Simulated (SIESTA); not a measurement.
The system is Zr2BN.

```
Zr N B
1.0
     1.66778    0.96289    5.53544
    -1.66778    0.96289    5.53544
     0.00000   -1.92579    5.53544
Zr N B
2 1 1
Direct
  0.74754 0.74754 0.74754
  0.25246 0.25246 0.25246
  0.00000 0.00000 0.00000
  0.50000 0.50000 0.50000
```

The cell comes from a database or a generator and needn't be the stable form of this composition.

```yaml
Program: SIESTA 5.4.2
Task: single point
Functional: PBEsol
Potentials_or_basis: PseudoDojo 0.4 standard (PBEsol files)
Basis: DZP (energy shift 0.003 Ry; two zetas on semicore shells)
Grid_cutoff: 800 Ry
Energy_shift: 0.003 Ry
k_mesh: 9 × 9 × 9
Occupations: fermi-dirac, width 0.05 eV
Spin: no spin polarisation
```

On this cell: pressure -3.4 GPa; largest force 0.078 eV/Å; band gap on the k mesh none (metal or under the smearing width).

The same run follows on a disturbed copy (atoms moved at random, drawn with an rms of 0.05 Å):

```
CELL_PARAMETERS angstrom
1.66778 0.96289 5.53544
-1.66778 0.96289 5.53544
0.00000 -1.92579 5.53544
ATOMIC_POSITIONS crystal
Zr 0.75719 0.73384 0.74279
Zr 0.26083 0.24485 0.25139
N 0.00059 0.99370 0.01311
B 0.49543 0.50187 0.50762
```

Task: What changes?

Result: The energy (extrapolated to zero smearing) moves by +15.4 meV/atom; pressure -3.0 GPa; largest force 1.233 eV/Å; band gap on the k mesh none (metal or under the smearing width).

Forces on the atoms (eV/Å):
```
Zr  -0.266 -0.219  1.184
Zr  -0.157 -0.154  0.014
N    0.107  0.261 -0.653
B    0.316  0.112 -0.545
```

Stress tensor (GPa, compression positive):
```
-3.36 -0.12 -0.05
-0.12 -2.89 -0.15
-0.05 -0.15 -2.79
```

Caveats: the basis of atomic orbitals isn't converged, which shifts pressures, moduli and gaps.

Cost: of two timed runs behind this (PBEsol single point; inputs of 4 atoms), the shorter took 7.2 min of wall time and the longer 7.3 min, on one thread of Arm Neoverse V2. Launch command: `siesta < Zr2BN.fdf > Zr2BN.out 2>&1`. The hosts were shared, so the times are rough.
